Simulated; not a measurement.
# C₅H₁₅MoNO₄: a spread of methods and bases

Aim: run C₅H₁₅MoNO₄ under a spread of inputs, and see what each costs and gives.

Program: an electronic-structure code, Gaussian basis. Level of theory: the settings change from run to run. These are calculated values, not measurements.

1 further run of the same task is left out (for a known fault of the program).

## (1) The geometry

The geometry comes from an earlier relaxation with PBE0-D4 in a triple-zeta def2 set; it is a stationary point, not always the lowest conformer. Mo takes a core potential in def2 sets; no spin-orbit term is included.

26 atoms, charge 0, spin multiplicity 1.

Atoms are counted from 1 here; the program's logs count them from 0.

Bond lengths: C1–N2 1.413 Å, C1–H12 1.095 Å, C1–H13 1.095 Å, C1–H14 1.095 Å, N2–Mo3 1.700 Å, Mo3–O4 1.931 Å, Mo3–O6 1.872 Å, Mo3–O8 1.930 Å, Mo3–O10 1.894 Å, O4–C5 1.394 Å, C5–H15 1.097 Å, C5–H16 1.098 Å, C5–H17 1.095 Å, O6–C7 1.390 Å, C7–H18 1.096 Å, C7–H19 1.094 Å, C7–H20 1.097 Å, O8–C9 1.397 Å and more. Angles: N2–C1–H12 110.7°, N2–C1–H13 110.5°, N2–C1–H14 110.1°, H12–C1–H13 108.4°, H12–C1–H14 108.6°, H13–C1–H14 108.4°, C1–N2–Mo3 171.0°, N2–Mo3–O4 105.2°, N2–Mo3–O6 109.2°, N2–Mo3–O8 97.8°, N2–Mo3–O10 108.5°, O4–Mo3–O6 83.3°, O4–Mo3–O8 84.7°, O4–Mo3–O10 146.0°, O6–Mo3–O8 152.5°, O6–Mo3–O10 89.8°, O8–Mo3–O10 86.4°, Mo3–O4–C5 127.5° and more.

## (2) B2PLYP/def2-TZVPD

This run has atoms shaken by 0.15 Å, high accuracy.

The input, in.yaml:

```yaml
crystal:
  periodic: [false, false, false]
  atoms:
    - {symbol: C, position_ang: [-0.528041, -2.721779, -1.114909]}
    - {symbol: N, position_ang: [-0.324989, -1.676339, -0.481904]}
    - {symbol: Mo, position_ang: [0.346649, 0.206127, -0.408289]}
    - {symbol: O, position_ang: [-1.589011, 0.779680, 0.234320]}
    - {symbol: C, position_ang: [-2.798181, 0.305590, 1.180069]}
    - {symbol: O, position_ang: [-0.169243, 1.118699, -1.674816]}
    - {symbol: C, position_ang: [-1.006280, 1.440473, -2.291924]}
    - {symbol: O, position_ang: [0.295598, -0.077665, 1.398341]}
    - {symbol: C, position_ang: [0.604382, 1.171612, 2.318876]}
    - {symbol: O, position_ang: [1.911118, 0.261188, -0.462462]}
    - {symbol: C, position_ang: [2.933847, -0.251587, 0.224735]}
    - {symbol: H, position_ang: [-1.718200, -2.779114, -1.418423]}
    - {symbol: H, position_ang: [0.187687, -3.191446, -2.069615]}
    - {symbol: H, position_ang: [-0.329064, -3.526025, -0.458082]}
    - {symbol: H, position_ang: [-1.887059, -0.018153, 1.965290]}
    - {symbol: H, position_ang: [-2.934131, -0.443174, 0.982118]}
    - {symbol: H, position_ang: [-2.915679, 1.139944, 1.597269]}
    - {symbol: H, position_ang: [-1.641299, 1.244093, -3.259345]}
    - {symbol: H, position_ang: [-0.592623, 2.578843, -2.933444]}
    - {symbol: H, position_ang: [-1.774068, 1.984874, -1.926476]}
    - {symbol: H, position_ang: [0.760406, 0.492824, 3.617954]}
    - {symbol: H, position_ang: [1.693530, 1.454991, 2.149233]}
    - {symbol: H, position_ang: [-0.212781, 1.457582, 2.295193]}
    - {symbol: H, position_ang: [2.712730, -0.633178, 1.238285]}
    - {symbol: H, position_ang: [3.176966, -1.379225, -0.345175]}
    - {symbol: H, position_ang: [4.238744, 0.033854, 0.098969]}
basis:
  gaussian: {orbitals: def2-TZVPD}
hamiltonian: {xc: {name: B2PLYP}}
accuracy: high
output: {forces: true}
```

The run is started by

```sh
$ dft run in.yaml --threads 11 --pin off --events-out ev --progress --plain --max-ram 174080MiB --backend cuda --devices 0, --max-vram 75GiB
```

The program printed, shortened:

```text
Functional definition: B2PLYP
  name "B2PLYP"
  cite "Grimme, J. Chem. Phys. 124, 034108 (2006) doi:10.1063/1.2148954"
  cite "Becke, Phys. Rev. A 38, 3098 (1988) doi:10.1103/PhysRevA.38.3098"
  cite "Lee, Yang & Parr, Phys. Rev. B 37, 785 (1988) doi:10.1103/PhysRevB.37.785"
[...]
9552 factors; integrals over basis functions are off by at most 2.3e-7 eV
[...]
mean field -16910.65218030 eV, -621.4550051742 hartree, gradient 7.8e-8 eV, S^2 0.000000; 2 other end points of the search recorded, 0 dependent functions left out; unrestricted orbitals would lower it
10 core orbitals not correlated: weight in the atoms' cores, before any rotation towards them, 1.000 or more for the frozen orbitals, at most 0.000 for the correlated occupied ones
reference -16910.65222682 eV, -621.4550068839 hartree; 39, 39 occupied and 508, 508 virtual orbitals, 9552 factors
second order -90.08059909 eV of doubles, -0.00000000 eV of singles
[...]
Total energy: -16934.97398857 eV, -622.3488151425 hartree
Atom 0 at    -0.528041    -2.721779    -1.114909 Å, force    -2.783266    -7.895118    -5.959524 eV/Å
Atom 1 at    -0.324989    -1.676339    -0.481904 Å, force     4.803331    12.226937     1.734403 eV/Å
Atom 2 at     0.346649     0.206127    -0.408289 Å, force   -21.290385   -13.359540    10.355290 eV/Å
Atom 3 at    -1.589011     0.779680     0.234320 Å, force    -2.144825     0.867405    -1.486446 eV/Å
[...]
Atom 10 at     2.933847    -0.251587     0.224735 Å, force     7.153268    -5.984221    -1.046336 eV/Å
Atom 11 at    -1.718200    -2.779114    -1.418423 Å, force     2.422080    -0.371253     0.035827 eV/Å
Atom 12 at     0.187687    -3.191446    -2.069615 Å, force    -1.690834     1.836166     1.618271 eV/Å
Atom 13 at    -0.329064    -3.526025    -0.458082 Å, force    -0.276615    -1.883383     0.922929 eV/Å
Atom 14 at    -1.887059    -0.018153     1.965290 Å, force    -2.297832     0.154923    -0.517045 eV/Å
Atom 15 at    -2.934131    -0.443174     0.982118 Å, force    -7.247256   -24.582271    -7.361044 eV/Å
Atom 16 at    -2.915679     1.139944     1.597269 Å, force    -3.541219     6.184869     2.875828 eV/Å
Atom 17 at    -1.641299     1.244093    -3.259345 Å, force     2.071845    -2.559348     0.863410 eV/Å
Atom 18 at    -0.592623     2.578843    -2.933444 Å, force    -0.641513    -1.787888     0.753159 eV/Å
Atom 19 at    -1.774068     1.984874    -1.926476 Å, force    -2.721789     1.466541     2.978273 eV/Å
Atom 20 at     0.760406     0.492824     3.617954 Å, force    -0.578875     2.194288    -3.696893 eV/Å
Atom 21 at     1.693530     1.454991     2.149233 Å, force    -2.181503     0.792453    -0.046904 eV/Å
Atom 22 at    -0.212781     1.457582     2.295193 Å, force   -13.147869     7.150727    -0.119299 eV/Å
Atom 23 at     2.712730    -0.633178     1.238285 Å, force    -0.215711     1.048032    -0.314198 eV/Å
Atom 24 at     3.176966    -1.379225    -0.345175 Å, force    -0.900352     2.609512     1.457965 eV/Å
Atom 25 at     4.238744     0.033854     0.098969 Å, force    -4.352115     0.570791     0.345127 eV/Å
Dipole moment:     0.836765     0.059990     0.067994 e Å
```

Run time: 24 s. Hardware: 1 × H100 with 11 threads of AMD EPYC 7R13, shared host; peak host memory 15 GiB.

Largest force 29.138 eV/Å, dipole 4.04 D.

## (3) B2GP-PLYP/def2-mTZVP

Set apart from the defaults: density fitting with def2-universal-jkfit.

The input, in.yaml:

```yaml
crystal:
  periodic: [false, false, false]
  atoms:
    - {symbol: C, position_ang: [-0.497946, -2.817960, -1.156456]}
    - {symbol: N, position_ang: [-0.170622, -1.541377, -0.646573]}
    - {symbol: Mo, position_ang: [0.202848, 0.077217, -0.286129]}
    - {symbol: O, position_ang: [-1.478164, 0.885388, 0.212462]}
    - {symbol: C, position_ang: [-2.404436, 0.414405, 1.141708]}
    - {symbol: O, position_ang: [-0.005405, 1.116099, -1.829377]}
    - {symbol: C, position_ang: [-1.024869, 1.756418, -2.523856]}
    - {symbol: O, position_ang: [0.460410, -0.131068, 1.614774]}
    - {symbol: C, position_ang: [0.698378, 0.990785, 2.413123]}
    - {symbol: O, position_ang: [2.081106, 0.298514, -0.396812]}
    - {symbol: C, position_ang: [3.132415, -0.384121, 0.210510]}
    - {symbol: H, position_ang: [-1.530483, -2.837234, -1.519939]}
    - {symbol: H, position_ang: [0.165960, -3.080341, -1.986739]}
    - {symbol: H, position_ang: [-0.389049, -3.576006, -0.373791]}
    - {symbol: H, position_ang: [-1.905825, 0.016942, 2.034461]}
    - {symbol: H, position_ang: [-3.014004, -0.390966, 0.711458]}
    - {symbol: H, position_ang: [-3.070718, 1.230446, 1.441340]}
    - {symbol: H, position_ang: [-1.353268, 1.143770, -3.371313]}
    - {symbol: H, position_ang: [-0.666992, 2.718459, -2.903161]}
    - {symbol: H, position_ang: [-1.875424, 1.926895, -1.852905]}
    - {symbol: H, position_ang: [0.784656, 0.679264, 3.458631]}
    - {symbol: H, position_ang: [1.629149, 1.499790, 2.125028]}
    - {symbol: H, position_ang: [-0.120800, 1.718916, 2.334925]}
    - {symbol: H, position_ang: [2.877047, -0.636123, 1.247793]}
    - {symbol: H, position_ang: [3.351605, -1.316359, -0.323974]}
    - {symbol: H, position_ang: [4.030132, 0.241947, 0.204810]}
basis:
  gaussian: {orbitals: def2-mTZVP, fitting: {mean_field: def2-universal-jkfit}}
hamiltonian: {xc: {name: B2GP-PLYP}}
```

The command is unchanged.

The program printed, shortened:

```text
Functional definition: B2GP-PLYP
  name "B2GP-PLYP"
  cite "Karton, Tarnopolsky, Lamère, Schatz & Martin, J. Phys. Chem. A 112, 12868 (2008) doi:10.1021/jp801805p"
  cite "Becke, Phys. Rev. A 38, 3098 (1988) doi:10.1103/PhysRevA.38.3098"
  cite "Lee, Yang & Parr, Phys. Rev. B 37, 785 (1988) doi:10.1103/PhysRevB.37.785"
[...]
1285 factors; integrals over basis functions are off by at most 1.2e0 eV
[...]
mean field -16923.02744872 eV, -621.9097879004 hartree, gradient 8.1e-6 eV, S^2 0.000000; 0 other end points of the search recorded, 0 dependent functions left out
10 core orbitals not correlated: weight in the atoms' cores, before any rotation towards them, 1.000 or more for the frozen orbitals, at most 0.000 for the correlated occupied ones
reference -16923.02766171 eV, -621.9097957277 hartree; 39, 39 occupied and 239, 239 virtual orbitals, 1285 factors
second order -68.52391710 eV of doubles, -0.00000000 eV of singles
Total energy: -16947.69627186 eV, -622.8163504299 hartree
```

Wall time 2.3 s (1 × H100 with 11 threads of AMD EPYC 7R13, shared host); peak host memory 1.2 GiB.

## (4) r2SCAN50/ANO-RCC-VTZP

Options: multiplicity 3, restricted open-shell orbitals, atoms shaken by 0.08 Å.

The input, in.yaml:

```yaml
crystal:
  periodic: [false, false, false]
  atoms:
    - {symbol: C, position_ang: [-0.446087, -2.735337, -1.107018]}
    - {symbol: N, position_ang: [-0.119788, -1.539105, -0.493361]}
    - {symbol: Mo, position_ang: [0.224453, 0.105399, -0.268835]}
    - {symbol: O, position_ang: [-1.438714, 1.002459, 0.213683]}
    - {symbol: C, position_ang: [-2.496052, 0.349407, 1.289470]}
    - {symbol: O, position_ang: [0.003269, 1.277943, -1.739958]}
    - {symbol: C, position_ang: [-0.953538, 1.582491, -2.489175]}
    - {symbol: O, position_ang: [0.544121, -0.173321, 1.698875]}
    - {symbol: C, position_ang: [0.618425, 0.832812, 2.297849]}
    - {symbol: O, position_ang: [2.235399, 0.220847, -0.408702]}
    - {symbol: C, position_ang: [3.125926, -0.371620, 0.340532]}
    - {symbol: H, position_ang: [-1.634550, -2.990945, -1.640860]}
    - {symbol: H, position_ang: [0.125364, -3.063752, -1.852534]}
    - {symbol: H, position_ang: [-0.379917, -3.573515, -0.348749]}
    - {symbol: H, position_ang: [-1.774519, -0.222143, 1.969558]}
    - {symbol: H, position_ang: [-3.073250, -0.247625, 0.691654]}
    - {symbol: H, position_ang: [-3.061895, 1.229224, 1.570615]}
    - {symbol: H, position_ang: [-1.338309, 1.115254, -3.258258]}
    - {symbol: H, position_ang: [-0.796503, 2.855259, -2.843989]}
    - {symbol: H, position_ang: [-1.771636, 1.959413, -2.035110]}
    - {symbol: H, position_ang: [0.790962, 0.777518, 3.519329]}
    - {symbol: H, position_ang: [1.606699, 1.399637, 2.112710]}
    - {symbol: H, position_ang: [-0.222481, 1.641101, 2.290126]}
    - {symbol: H, position_ang: [2.932671, -0.561471, 1.071316]}
    - {symbol: H, position_ang: [3.411766, -1.442941, -0.474105]}
    - {symbol: H, position_ang: [3.995436, 0.246440, 0.191860]}
basis:
  gaussian: {orbitals: ANO-RCC-VTZP}
magnetization: {spin_polarized: false, initial_magnetization: 2}
hamiltonian: {xc: {name: r2SCAN50}}
output: {forces: true}
```

Launched as before.

The program printed, shortened:

```text
Functional definition: r2SCAN50
  name "r2SCAN50"
  cite "Bursch, Neugebauer, Ehlert & Grimme, J. Chem. Phys. 156, 134105 (2022) doi:10.1063/5.0086040"
  cite "Furness, Kaplan, Ning, Perdew & Sun, J. Phys. Chem. Lett. 11, 8208 (2020) doi:10.1021/acs.jpclett.0c02405"
  cite "Furness, Kaplan, Ning, Perdew & Sun, J. Phys. Chem. Lett. 11, 9248 (2020) doi:10.1021/acs.jpclett.0c03077"
  parent r2scan
[...]
4255 factors; their error is unknown
[...]
mean field -125261.00111461 eV, -4603.2568860059 hartree, gradient 1.5e-5 eV, S^2 2.000000; 7 other end points of the search recorded, 0 dependent functions left out
[...]
reference -125261.00114866 eV, -4603.2568872573 hartree; 64, 62 occupied and 514, 516 virtual orbitals, 4255 factors
Total energy: -125261.00114866 eV, -4603.2568872573 hartree
Relativity: scalar
[...]
Atom 16 at    -3.061895     1.229224     1.570615 Å, force     0.404101    -0.390415     0.783918 eV/Å
Atom 17 at    -1.338309     1.115254    -3.258258 Å, force    -0.526358    -3.273547    -4.108980 eV/Å
Atom 18 at    -0.796503     2.855259    -2.843989 Å, force     0.239421    -3.353228    -0.271793 eV/Å
Atom 19 at    -1.771636     1.959413    -2.035110 Å, force    -3.146083     0.107629     2.623436 eV/Å
Atom 20 at     0.790962     0.777518     3.519329 Å, force    -0.599146    -0.482415    -2.301974 eV/Å
Atom 21 at     1.606699     1.399637     2.112710 Å, force    -0.850461     0.286597    -0.148434 eV/Å
Atom 22 at    -0.222481     1.641101     2.290126 Å, force     1.085949    -1.328207    -0.500533 eV/Å
Atom 23 at     2.932671    -0.561471     1.071316 Å, force    -7.128677    -7.329432    25.836134 eV/Å
Atom 24 at     3.411766    -1.442941    -0.474105 Å, force    -0.729245     2.911164     2.603800 eV/Å
Atom 25 at     3.995436     0.246440     0.191860 Å, force     0.891337    -0.442789     0.469504 eV/Å
Dipole moment:     0.777168    -0.918305    -0.134523 e Å
```

Wall time 22 s (1 × H100 with 11 threads of AMD EPYC 7R13, shared host); peak host memory 2.7 GiB.

Largest force 29.737 eV/Å, dipole 5.81 D.

## (5) wB97M-V/def2-SVPD

Options: charge -1, multiplicity 2, the search for lower states set to off.

The input, in.yaml:

```yaml
crystal:
  periodic: [false, false, false]
  atoms:
    - {symbol: C, position_ang: [-0.497946, -2.817960, -1.156456]}
    - {symbol: N, position_ang: [-0.170622, -1.541377, -0.646573]}
    - {symbol: Mo, position_ang: [0.202848, 0.077217, -0.286129]}
    - {symbol: O, position_ang: [-1.478164, 0.885388, 0.212462]}
    - {symbol: C, position_ang: [-2.404436, 0.414405, 1.141708]}
    - {symbol: O, position_ang: [-0.005405, 1.116099, -1.829377]}
    - {symbol: C, position_ang: [-1.024869, 1.756418, -2.523856]}
    - {symbol: O, position_ang: [0.460410, -0.131068, 1.614774]}
    - {symbol: C, position_ang: [0.698378, 0.990785, 2.413123]}
    - {symbol: O, position_ang: [2.081106, 0.298514, -0.396812]}
    - {symbol: C, position_ang: [3.132415, -0.384121, 0.210510]}
    - {symbol: H, position_ang: [-1.530483, -2.837234, -1.519939]}
    - {symbol: H, position_ang: [0.165960, -3.080341, -1.986739]}
    - {symbol: H, position_ang: [-0.389049, -3.576006, -0.373791]}
    - {symbol: H, position_ang: [-1.905825, 0.016942, 2.034461]}
    - {symbol: H, position_ang: [-3.014004, -0.390966, 0.711458]}
    - {symbol: H, position_ang: [-3.070718, 1.230446, 1.441340]}
    - {symbol: H, position_ang: [-1.353268, 1.143770, -3.371313]}
    - {symbol: H, position_ang: [-0.666992, 2.718459, -2.903161]}
    - {symbol: H, position_ang: [-1.875424, 1.926895, -1.852905]}
    - {symbol: H, position_ang: [0.784656, 0.679264, 3.458631]}
    - {symbol: H, position_ang: [1.629149, 1.499790, 2.125028]}
    - {symbol: H, position_ang: [-0.120800, 1.718916, 2.334925]}
    - {symbol: H, position_ang: [2.877047, -0.636123, 1.247793]}
    - {symbol: H, position_ang: [3.351605, -1.316359, -0.323974]}
    - {symbol: H, position_ang: [4.030132, 0.241947, 0.204810]}
basis:
  gaussian: {orbitals: def2-SVPD}
total_charge: -1
magnetization: {spin_polarized: true, initial_magnetization: 1}
hamiltonian: {xc: {name: wB97M-V}}
scf: {lower_state_search: off}
output: {forces: true}
```

Launched as before.

The program printed:

```text
Functional definition: wB97M-V
  name "wB97M-V"
  cite "Mardirossian & Head-Gordon, J. Chem. Phys. 144, 214110 (2016) doi:10.1063/1.4952647"
  cite "Becke, J. Chem. Phys. 107, 8554 (1997) doi:10.1063/1.475007"
  cite "Vydrov & Van Voorhis, J. Chem. Phys. 133, 244103 (2010) doi:10.1063/1.3521275"
  # Of w^i u^j: cxij and so on, Table III.
  parameter omega = 0.3/bohr
  parameter cx = 0.15
  parameter cx01 = 1.007
  parameter cx10 = 0.259
  parameter css00 = 0.443
  parameter css04 = -1.437
  parameter css10 = -4.535
  parameter css20 = -3.390
  parameter css43 = 4.278
  parameter cos00 = 1.000
  parameter cos10 = 1.358
  parameter cos20 = 2.924
  parameter cos21 = -8.812
  parameter cos60 = -1.390
  parameter cos61 = 9.142
  parameter b = 6.0
  parameter c = 0.01
  gx(w, u) = 1 - cx + cx01*u + cx10*w
  gss(w, u) = css00 + css04*u^4 + css10*w + css20*w^2 + css43*w^4*u^3
  gos(w, u) = cos00 + cos10*w + (cos20 + cos21*u)*w^2 + (cos60 + cos61*u)*w^6
  exchange = spin_sum(e_x_unif_sr(omega)*gx(b97_w, b97_u_x)) + cx*exact_x_sr(omega) + exact_x_lr(omega)
  correlation = spin_sum(e_c_pw_mod_same_spin*gss(b97_w, b97_u_same))
      + integral(e_c_pw_mod_opposite_spin*gos(b97_w_opposite, b97_u_opposite)) + vv10(b, c)
these checks for a lower state are left out or cut short: stability, starts, cluster_reference, orbital_swaps, neighbouring_geometries, increment
3041 factors; their error is unknown
1122 factors; integrals over basis functions are off by at most 3.9e-6 eV
mean field evaluation 1: about -16936.3874 eV, gradient 5.3e1 eV
mean field evaluation 2: about -16926.1712 eV, gradient 7.9e1 eV
mean field evaluation 4: about -16947.2725 eV, gradient 5.7e0 eV
mean field evaluation 8: about -16947.4177 eV, gradient 4.2e-1 eV
mean field evaluation 16: about -16947.3597 eV, gradient 8.9e-3 eV
mean field evaluation 32: about -16947.3597 eV, gradient 3.5e-5 eV
mean field -16947.35967314 eV, -622.8039806548 hartree, gradient 6.1e-6 eV, S^2 0.754768; 0 other end points of the search recorded, 0 dependent functions left out
the calculation of the forces begins
reference -16947.35975994 eV, -622.8039838449 hartree; 50, 49 occupied and 316, 317 virtual orbitals, 3041 factors
Total energy: -16947.35975994 eV, -622.8039838449 hartree
Atom 0 at    -0.497946    -2.817960    -1.156456 Å, force     0.113634     0.318984     0.067417 eV/Å
Atom 1 at    -0.170622    -1.541377    -0.646573 Å, force    -0.111984    -1.044050    -0.658629 eV/Å
Atom 2 at     0.202848     0.077217    -0.286129 Å, force    -1.427464    -1.841159     0.554632 eV/Å
Atom 3 at    -1.478164     0.885388     0.212462 Å, force    -1.660107     0.893982     0.343868 eV/Å
Atom 4 at    -2.404436     0.414405     1.141708 Å, force     0.722240     0.240247    -0.285795 eV/Å
Atom 5 at    -0.005405     1.116099    -1.829377 Å, force     0.461782     1.612194    -2.411532 eV/Å
Atom 6 at    -1.024869     1.756418    -2.523856 Å, force     0.283970    -0.437167     0.811700 eV/Å
Atom 7 at     0.460410    -0.131068     1.614774 Å, force     0.548410     0.424743     2.390726 eV/Å
Atom 8 at     0.698378     0.990785     2.413123 Å, force    -0.113201    -0.776673    -0.467071 eV/Å
Atom 9 at     2.081106     0.298514    -0.396812 Å, force     2.420407     0.469388    -0.581470 eV/Å
Atom 10 at     3.132415    -0.384121     0.210510 Å, force    -0.834380     0.427652     0.018732 eV/Å
Atom 11 at    -1.530483    -2.837234    -1.519939 Å, force    -0.272744    -0.132470    -0.121424 eV/Å
Atom 12 at     0.165960    -3.080341    -1.986739 Å, force     0.112222    -0.206338    -0.245567 eV/Å
Atom 13 at    -0.389049    -3.576006    -0.373791 Å, force    -0.020268    -0.303319     0.138323 eV/Å
Atom 14 at    -1.905825     0.016942     2.034461 Å, force     0.048221    -0.143221     0.259234 eV/Å
Atom 15 at    -3.014004    -0.390966     0.711458 Å, force    -0.195285    -0.239404    -0.094989 eV/Å
Atom 16 at    -3.070718     1.230446     1.441340 Å, force    -0.279057     0.214114     0.151124 eV/Å
Atom 17 at    -1.353268     1.143770    -3.371313 Å, force    -0.149845    -0.133690    -0.294924 eV/Å
Atom 18 at    -0.666992     2.718459    -2.903161 Å, force     0.046977     0.328880    -0.184571 eV/Å
Atom 19 at    -1.875424     1.926895    -1.852905 Å, force    -0.332628     0.112356     0.016451 eV/Å
Atom 20 at     0.784656     0.679264     3.458631 Å, force     0.057974     0.011487     0.381463 eV/Å
Atom 21 at     1.629149     1.499790     2.125028 Å, force     0.294279     0.223955    -0.026129 eV/Å
Atom 22 at    -0.120800     1.718916     2.334925 Å, force    -0.217426     0.282996     0.034981 eV/Å
Atom 23 at     2.877047    -0.636123     1.247793 Å, force     0.050936    -0.155903     0.303821 eV/Å
Atom 24 at     3.351605    -1.316359    -0.323974 Å, force     0.101041    -0.287496    -0.134368 eV/Å
Atom 25 at     4.030132     0.241947     0.204810 Å, force     0.352297     0.139913     0.033995 eV/Å
Dipole moment:    -0.164634    -0.264886     0.046292 e Å
Checks for a lower state left out: stability, starts, cluster_reference, orbital_swaps, neighbouring_geometries, increment
```

Run time: 6 s. Hardware: 1 × H100 with 11 threads of AMD EPYC 7R13, shared host; peak host memory 1.4 GiB.

Largest force 2.937 eV/Å, ⟨S²⟩ 0.755.

(Continued in part 2 of 2.)
